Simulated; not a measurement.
# P2C3: a trial structure relaxed

The task: take a trial cell of P2C3 to zero force and stress.

Program: an electronic-structure code. Level of theory: DFT PBE, scalar-relativistic, plane waves, PAW. These are calculated values, not measurements.

**1. The system as given**

The structure is hexagonal, space group P-6m2 (No. 187). Conventional cell: a = 4.055 Å, b = 4.055 Å, c = 5.030 Å, α = 90.00°, β = 90.00°, γ = 120.00°. P (site symmetry -6m2) is surrounded by 8 C at 2.52 to 2.64 Å. Around P (site symmetry -6m2) lie 9 C at 2.34 to 2.68 Å. C (site symmetry 3m) has 5 C at 2.44 to 2.68 Å and 6 P at 2.64 to 2.68 Å as nearest neighbours. Around C (site symmetry -6m2) lie 5 P at 2.34 to 2.52 Å and 6 C at 2.68 Å.

Coordinates:

```xyz
5
Lattice="4.0553 0.0000 0.0000 -2.0277 3.5120 0.0000 0.0000 0.0000 5.0300" Properties=species:S:1:pos:R:3 pbc="T T T"
P     0.0000    0.0000    0.0000
P     0.0000    2.3413    2.5150
C     2.0277    1.1707    1.2186
C     2.0277    1.1707    3.8114
C     0.0000    0.0000    2.5150
```

A structure generator made this guess: species swapped into a database cell of Co3Ge2 (P-6m2, No. 187), with C on the Co sites and P on the Ge sites. Lengths come from tabulated atomic sizes and are only a guess.

**2. Probe: one point on a coarse mesh**

File input.yaml:

```yaml
crystal:
  lattice:
    - [4.05532739, 0.0, 0.0]
    - [-2.0276637, 3.51201654, 0.0]
    - [0.0, 0.0, 5.03000171]
  atoms:
    - { symbol: P, position: [0.0, 0.0, 0.0] }
    - { symbol: P, position: [0.33333333, 0.66666667, 0.5] }
    - { symbol: C, position: [0.66666667, 0.33333333, 0.24226978] }
    - { symbol: C, position: [0.66666667, 0.33333333, 0.75773022] }
    - { symbol: C, position: [0.0, 0.0, 0.5] }
basis:
  ecutwfc: 420
kpoints:
  mp_grid: { grid: [6, 6, 4] }
hamiltonian:
  xc: pbe
scf:
  occupations: { method: gaussian, width: 0.1 }
  lower_state_search: "off"
output:
  forces: true
  stress: true
  eigenvalues: true
```

The run is started by

```bash
$ dft run input.yaml --threads 1 --pin off --max-ram 2560MiB --backend cpu --events-out ev --progress --plain --runs-dir out
```

The log of the run, shortened:

```text
[...]
SCF converged after 7 iterations
Free energy (F): -2248.317015 eV
[...]
E sigma→0 (E₀):  -2248.305410 eV
Entropy (-TS):   -0.023210 eV (-4.642 meV/atom)
Fermi energy:    5.941022 eV
[...]
--- Forces (eV/Å), atoms counted from 1 ---
  atom   1  P      0.00000000    -0.00000000     0.00000000
  atom   2  P      0.00000000    -0.00000000     0.00000000
  atom   3  C     -0.00000000     0.00000000    -0.96048811
  atom   4  C     -0.00000000     0.00000000     0.96048811
  atom   5  C     -0.00000000     0.00000000     0.00000000
[...]
--- Stress (GPa, compression-positive) ---
      -23.740127      -0.000000       0.000000
       -0.000000     -23.740127       0.000000
        0.000000       0.000000     -19.549025
  P = ⅓ Tr σ = -22.3431 GPa (-223.431 kbar)
--- Band table (eV; the first three rows and the last of 21) ---
  k-point 0: bands = ["-8.2901", "-3.8475", "-2.8657", "-1.0565", "1.1297", "2.7137", "2.7137", "3.4146", "3.4146", "3.6774", "4.7517", "6.3908", "6.3908", "6.9192", "6.9192", "7.1315"]
[...]
```

It took 3.1 s on 1 thread of Intel Xeon at 2.70GHz, shared host; peak memory 0.35 GiB.

The probe gives pressure -22.3 GPa, largest force 0.96 eV/Å, gap on this mesh none (metal). A cheap, loose relaxation comes first.

**3. Spin check on a coarse mesh**

File input.yaml:

```yaml
crystal:
  lattice:
    - [4.05532739, 0.0, 0.0]
    - [-2.0276637, 3.51201654, 0.0]
    - [0.0, 0.0, 5.03000171]
  atoms:
    - { symbol: P, position: [0.0, 0.0, 0.0] }
    - { symbol: P, position: [0.33333333, 0.66666667, 0.5] }
    - { symbol: C, position: [0.66666667, 0.33333333, 0.24226978], spin: 1.0 }
    - { symbol: C, position: [0.66666667, 0.33333333, 0.75773022], spin: 1.0 }
    - { symbol: C, position: [0.0, 0.0, 0.5], spin: 1.0 }
basis:
  ecutwfc: 420
kpoints:
  mp_grid: { grid: [6, 6, 4] }
hamiltonian:
  xc: pbe
scf:
  occupations: { method: gaussian, width: 0.1 }
  lower_state_search: "off"
output:
  forces: true
  stress: true
  eigenvalues: true
  populations: true
magnetization:
  spin_polarized: true
```

The run is started by

```bash
$ dft run input.yaml --threads 1 --pin off --max-ram 2560MiB --backend cpu --events-out ev --progress --plain --runs-dir out
```

The log of the run, shortened:

```text
[...]
SCF converged after 20 iterations
Magnetization: 0.0000 μB (11.0000 up, 11.0000 down)
Absolute magnetization: 0.0000 μB (∫|ρ↑−ρ↓|, with the PAW one-centre terms)
Spin contamination: 0.0000 ħ² per cell (⟨S²⟩ above its minimum at these occupations)
[...]
  k-point 0 ↑: bands = ["-8.2901", "-3.8475", "-2.8657", "-1.0565", "1.1297", "2.7137", "2.7137", "3.4146", "3.4146", "3.6774", "4.7517", "6.3908", "6.3908", "6.9192", "6.9192", "7.1315", "9.2630", "10.5748"]
[...]
--- Löwdin populations: 5 sites ---
  site symbol       q [e]    m [muB]
     0      P      4.4931     0.0000
     1      P      4.4227     0.0000
     2      C      4.2934    -0.0000
     3      C      4.2934    -0.0000
     4      C      4.3320     0.0000
  spilling = 0.007517 (of n_electrons = 22.000000)
```

Run time: 17 s. Hardware: 1 thread of Intel Xeon at 2.70GHz, shared host; peak memory 0.38 GiB.

By site:

```
atom  Löwdin electrons
  P1              4.49
  P2              4.42
  C3              4.29
  C4              4.29
  C5              4.33
```

The Löwdin counts miss 0.17 of the 22 electrons, which the atomic orbitals do not span, so they are no charges.

The same cell is solved with trial moments on C. The largest site moment that stays is 0.00 μB and the cell's total 0.00 μB. The workflow keeps spin only above 0.25 μB on a site, so the next run goes without spin.

(Continued in part 2 of 4.)
